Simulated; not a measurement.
# TiCd: stress in a strained cell, part 2 of 2

TiCd is deformed so: zz strain of +2 %. What stress and forces result, by LAPW, PAW and all-electron datasets made for the crystal?

DFT PBEsol; a database cell (COD). «Crystal datasets» are all-electron PAW datasets made for this crystal. Earlier steps stand in the parts before.

## (5) Datasets made for this crystal

input.yaml reads:

```yaml
crystal:
  lattice:
    - [2.904, 0.0, 0.0]
    - [0.0, 2.904, 0.0]
    - [0.0, 0.0, 9.13308]
  atoms:
    - { symbol: Ti, position: [0.0, 0.5, 0.608] }
    - { symbol: Ti, position: [0.5, 0.0, 0.392] }
    - { symbol: Cd, position: [0.0, 0.5, 0.13] }
    - { symbol: Cd, position: [0.5, 0.0, 0.87] }
kpoints:
  mp_grid: { grid: [11, 11, 4] }
scf:
  occupations: { method: fermi_dirac, width: 0.08 }
hamiltonian:
  xc: pbesol
  pseudopotentials: { kind: all_electron, datasets: crystal }
output:
  forces: true
  stress: true
  eigenvalues: true
  efg: { contact_densities: true }
```

The run is started by

```bash
dft run input.yaml --threads 1 --pin off --max-ram 4096MiB --backend cpu --events-out ev --progress --plain --runs-dir out
```

The program printed:

```text
hamiltonian.pseudopotentials.datasets: crystal makes datasets for this crystal and solves the spheres of its atoms anew in each pass: cutoff 260.0 eV, the density's 1040.0 eV; for an error of 0.50 meV an atom under PBE, 2.0 meV for the cell; an energy difference from a run of another recipe may be off by several times the error for the cell, under r2SCAN by more, where some 0.1 meV an atom stays at smaller errors; Ti in spheres of 1.376 Å, 4 of its electrons in bands, 8 on its site; Cd in spheres of 1.376 Å, 12 of its electrons in bands; only band paths and densities of states list, in semicore columns, the levels of the semicore shells that are solved separately: 3s of Ti, 3p of Ti
band count auto-derived: 25 (N_el = 32.0; filled up to band 16; 20 by the electrons, moments and atoms)
Cd: output.efg is read without spin–orbit coupling, which moves field gradients at and beside such atoms by some per cent and up to a factor of two; PAW files take it under magnetization.noncollinear and magnetization.spin_orbit
Engine: dft
Pseudopotentials: kind: all_electron
Pseudopotential: Ti, paw, valence charge 12, recommended cutoff 260 eV (normal), Koelling and Harmon's equation, gaussian nucleus
Pseudopotential: Cd, paw, valence charge 12, recommended cutoff 260 eV (normal), Koelling and Harmon's equation, gaussian nucleus
Functional definition: PBEsol
  exchange = pbesol_x
  correlation = pbesol_c
Crystal: 4 atoms, lattice volume = 77.021 Å³
Basis set: ecut = 260 eV, 733 PW (Γ), exchange–correlation on 32×32×100 points (8 copies of the dense FFT grid, shifted against one another)
Bands: 25, of which v1, the nominal top of the filled ones, is band 16 counted from 1 (15 counted from 0)
Symmetry: 16 space group operations
Space group: P4/nmm (ITA 129), of the structure as read, at distance tolerance 4.3e-5 Å
k-points: 63 of 484
Non-local potential: Ti, projectors of the file, l = 0: 1, l = 1: 1, l = 2: 2
Non-local potential: Cd, projectors of the file, l = 0: 1, l = 1: 1, l = 2: 2
PAW form: soft (Blöchl's): semilocal exchange-correlation on the pseudo side does not see the compensation charge
PAW one-centre angular grid: Ti, 590 points (default); XC on its mesh's 1951 points in the sphere
PAW one-centre angular grid: Cd, 590 points (default); XC on its mesh's 1869 points in the sphere
Initial density: superposition of atomic densities (neutral atoms: chi_scale 0, normalization atom)
Initial wavefunctions: pseudopotential atomic-orbital guess
Functional: x = pbesol(κ = 0.804, μ = 0.12345679012345678), c = pbesol(β = 0.046)
iter 1 solved again at ethr=1.00e-1 eV; its pass at ethr=1.00e-1 eV (dr2=3.87e1 eV) is discarded
SCF iter   1: F=—  HF=-350749.437676 eV  |F-HF|=—  |Δ(HF+E_count)|=         —  Δρ=6.37e-2  dr2=3.82e1  ethr=1.00e-1  ⟨swp⟩=2.0  Hψ=8123  notcnv=0
preconditioner: auto → Kerker (q_TF=auto, 2.357 Å⁻¹)  [metal: Δε(μ)=0.011 eV  Ē_g=6.627 eV  σ=0.080 eV  W_gap=0.03  n_scr=18 (ndim 8)  ℏωp=23.9 eV  f_vac=0.000  D(μ)=4.86/eV (n_scr^D=56)]
SCF iter   2: F=—  HF=-350746.953833 eV  |F-HF|=—  |Δ(HF+E_count)|=    2.48e0  Δρ=3.67e-2  dr2=1.08e1  ethr=1.00e-1  ⟨swp⟩=2.0  Hψ=3150  notcnv=0
SCF iter   3: F=—  HF=-350745.742386 eV  |F-HF|=—  |Δ(HF+E_count)|=    1.21e0  Δρ=1.33e-2  dr2=1.56e0  ethr=3.38e-2  ⟨swp⟩=3.1  Hψ=3270  notcnv=0  defer=13
iter 4 solved again at ethr=7.14e-5 eV; its pass at ethr=4.88e-3 eV (dr2=2.28e-2 eV) is discarded
SCF iter   4: F=—  HF=-350745.579257 eV  |F-HF|=—  |Δ(HF+E_count)|=   1.63e-1  Δρ=4.15e-3  dr2=2.35e-2  ethr=7.14e-5  ⟨swp⟩=3.2  Hψ=7324  notcnv=0  defer=2
SCF iter   5: F=—  HF=-350745.580085 eV  |F-HF|=—  |Δ(HF+E_count)|=   8.28e-4  Δρ=2.61e-3  dr2=2.60e-2  ethr=7.14e-5  ⟨swp⟩=3.4  Hψ=3667  notcnv=0
SCF iter   6: F=—  HF=-350745.580230 eV  |F-HF|=—  |Δ(HF+E_count)|=   1.45e-4  Δρ=5.94e-4  dr2=1.27e-3  ethr=7.14e-5  ⟨swp⟩=2.0  Hψ=2842  notcnv=0
SCF iter   7: F=—  HF=-350745.579914 eV  |F-HF|=—  |Δ(HF+E_count)|=   3.16e-4  Δρ=2.02e-4  dr2=4.96e-5  ethr=3.96e-6  ⟨swp⟩=3.4  Hψ=3676  notcnv=0
SCF iter   8: F=—  HF=-350745.579900 eV  |F-HF|=—  |Δ(HF+E_count)|=   1.38e-5  Δρ=1.14e-4  dr2=1.41e-5  ethr=1.55e-7  ⟨swp⟩=3.0  Hψ=3476  notcnv=0
SCF iter   9: F=—  HF=-350745.579901 eV  |F-HF|=—  |Δ(HF+E_count)|=   1.26e-6  Δρ=5.40e-5  dr2=8.60e-6  ethr=4.40e-8  ⟨swp⟩=3.1  Hψ=3113  notcnv=0
SCF iter  10: F=—  HF=-350745.579900 eV  |F-HF|=—  |Δ(HF+E_count)|=   7.77e-7  Δρ=1.06e-5  dr2=1.40e-7  ethr=2.69e-8  ⟨swp⟩=2.0  Hψ=2672  notcnv=0
SCF iter  11: F=-350745.579900 eV  HF=-350745.579900 eV  |F-HF|=7.51e-9  |Δ(HF+E_count)|=   2.54e-8  Δρ=3.05e-6  dr2=1.21e-8  ethr=4.36e-10  ⟨swp⟩=4.0  Hψ=3573  notcnv=0
SCF 1 converged in 11 iterations: F = -350745.579902 eV  dr2 = 1.21e-8
  Residual-converged pass: ⟨swp⟩=3.6  Hψ=3397  notcnv=0  max |occ|·‖R‖ = 6.6e-6 eV (tolerance 6.7e-6 eV)  dr2=1.28e-8  dr2_onsite=5.18e-9  max |Δocc| = 1.8e-9
SCF converged after 11 iterations
Free energy (F): -350745.579902 eV
Harris-Foulkes:  -350745.579902 eV  (|F-HF|=7.51e-9)
Internal energy: -350745.520499 eV  (E = F + TS)
E sigma→0 (E₀):  -350745.550201 eV
Entropy (-TS):   -0.059403 eV (-14.851 meV/atom)
Past the cutoff: the bands carry plane waves up to 1.75 times it, of which those up to 1.5 times it add -0.000249 eV an atom, each by itself; the spheres take 0.000301 eV an atom off the energy for waves past 1.75 times it
By the cutoff:   a pressure is off by up to 0.007 GPa (1.2 times the spheres' own share and the shells' term, over an atom's volume, and 0.004 GPa: a bound that held against runs at twice the plane waves)
Past the cutoffs: a stress includes 0.0012 GPa for waves and charges beyond them, in addition to the slope of what the spheres take
In the spheres:  the bands' charges fall short by 7.0e-8 e at most (sound up to 1e-3), those of shells solved beside the bands by 2.0e-6 e (sound up to 5e-4)
Fermi energy:    14.889877 eV
--- Per-component energies (eV) ---
  The terms above E_closure are by the made datasets' own strengths, without shells solved beside the bands.
--- Forces (eV/Å), atoms counted from 1 ---
  atom   1  Ti     0.00000000     0.00000000    -0.00164701
  atom   2  Ti    -0.00000000     0.00000000     0.00164701
  atom   3  Cd    -0.00000000     0.00000000     0.26205516
  atom   4  Cd     0.00000000     0.00000000    -0.26205516
  max |Σ_I F_I| component: 0.00e0 eV/Å
--- Stress (GPa, compression-positive) ---
       -4.551803      -0.000000       0.000000
       -0.000000      -4.551803      -0.000000
        0.000000      -0.000000      -5.483562
  P = ⅓ Tr σ = -4.8624 GPa (-48.624 kbar)
  It holds what live shells' own plane waves past their cutoff add
--- PAW observables at the nuclei: V_zz in 10²¹ V/m², potentials from the cell's mean, atoms counted from 1 ---
  atom   1  Ti V_zz =    -0.180560   η = 0.0000   by run symmetry: allowed
            electrostatic potential = -2530.502278 V   contact ρ = 56690.069476 e/Å³
  atom   2  Ti V_zz =    -0.180560   η = 0.0000   by run symmetry: allowed
            electrostatic potential = -2530.502278 V   contact ρ = 56690.069476 e/Å³
  atom   3  Cd V_zz =    -4.448623   η = 0.0000   by run symmetry: allowed
            electrostatic potential = -7707.636742 V   contact ρ = 1034387.739094 e/Å³
  atom   4  Cd V_zz =    -4.448623   η = 0.0000   by run symmetry: allowed
            electrostatic potential = -7707.636742 V   contact ρ = 1034387.739094 e/Å³
--- Band table (eV; the first three rows and the last of 63) ---
  k-point 0: bands = ["5.0618", "5.3125", "5.3457", "5.7759", "6.2699", "6.2699", "6.5531", "6.6959", "6.6959", "6.6963", "6.8036", "9.0876", "10.0040", "12.9323", "13.4614", "14.4166", "14.8976", "16.1055", "16.1055", "16.8292", "17.3447", "17.6421"]
  k-point 1: bands = ["5.0619", "5.3124", "5.3463", "5.7755", "6.2700", "6.2700", "6.5997", "6.6958", "6.6958", "6.6963", "6.8036", "8.6699", "10.6849", "12.6754", "13.4617", "14.1455", "14.8972", "16.1096", "16.1096", "16.7795", "17.3447", "17.6330"]
  k-point 2: bands = ["5.0620", "5.3123", "5.3470", "5.7751", "6.2700", "6.2700", "6.6523", "6.6958", "6.6958", "6.6964", "6.8036", "8.4034", "11.5786", "12.0043", "13.4620", "13.9483", "14.8967", "16.1138", "16.1138", "16.7507", "17.3448", "17.6239"]
  k-point 62: bands = ["5.3085", "5.3095", "5.4857", "5.4890", "6.2497", "6.2665", "6.5771", "6.5785", "7.1251", "7.1396", "12.8086", "12.8530", "13.7240", "13.7732", "14.2540", "14.8462", "16.8715", "16.9068", "17.1255", "17.3184", "17.3465", "17.7882"]
```

Run time: 21 s. Hardware: 1 thread of Arm Neoverse V1, shared host; peak memory 0.66 GiB.

This run gives: pressure -4.86 GPa; no gap; largest force 0.262 eV/Å; Vzz Ti1 -0.18 (η = 0.00), Cd3 -4.45 (η = 0.00) (10²¹ V/m²).

## (6) Side by side

Stress (GPa, compression positive):

```csv
method,xx,yy,zz,yz,xz,xy
LAPW,-4.55,-4.55,-5.48,0.00,0.00,0.00
PAW,-4.54,-4.54,-5.47,0.00,0.00,0.00
crystal datasets,-4.55,-4.55,-5.48,0.00,0.00,0.00
```

Forces (eV/Å):

```csv
atom,LAPW x,LAPW y,LAPW z,PAW x,PAW y,PAW z,crystal datasets x,crystal datasets y,crystal datasets z
Ti1,0.000,0.000,-0.002,0.000,0.000,-0.003,0.000,0.000,-0.002
Ti2,0.000,0.000,0.002,0.000,0.000,0.003,0.000,0.000,0.002
Cd3,0.000,0.000,0.262,0.000,0.000,0.262,0.000,0.000,0.262
Cd4,0.000,0.000,-0.262,0.000,0.000,-0.262,0.000,0.000,-0.262
```

| method | pressure (GPa) | largest force (eV/Å) | Vzz Ti1 (10²¹ V/m²) | Vzz Cd3 (10²¹ V/m²) | SCF cycles, by the record's count |
| --- | --- | --- | --- | --- | --- |
| LAPW | -4.86 | 0.262 | – | – | 12 |
| PAW | -4.85 | 0.262 | -0.18 | -4.34 | 7 |
| crystal datasets | -4.86 | 0.262 | -0.18 | -4.45 | 11 |

## (7) Summary of results

What follows sums up all 2 parts.

| quantity | value |
| --- | --- |
| pressure | LAPW -4.86, PAW -4.85, crystal datasets -4.86 GPa |
| largest shear or deviatoric stress (LAPW) | 0.62 GPa |

In words: The largest part of the stress beyond the pressure is 0.62 GPa in size, in the zz component; the atoms are carried along and not relaxed. No run of the undeformed cell stands beside it, so pressure and stress hold what the given cell had before the change, as far as its symmetry allows. PAW: stress within 0.02 GPa of LAPW, forces within 1 meV/Å. Crystal datasets: stress within 0.01 GPa of LAPW, forces within 1 meV/Å.
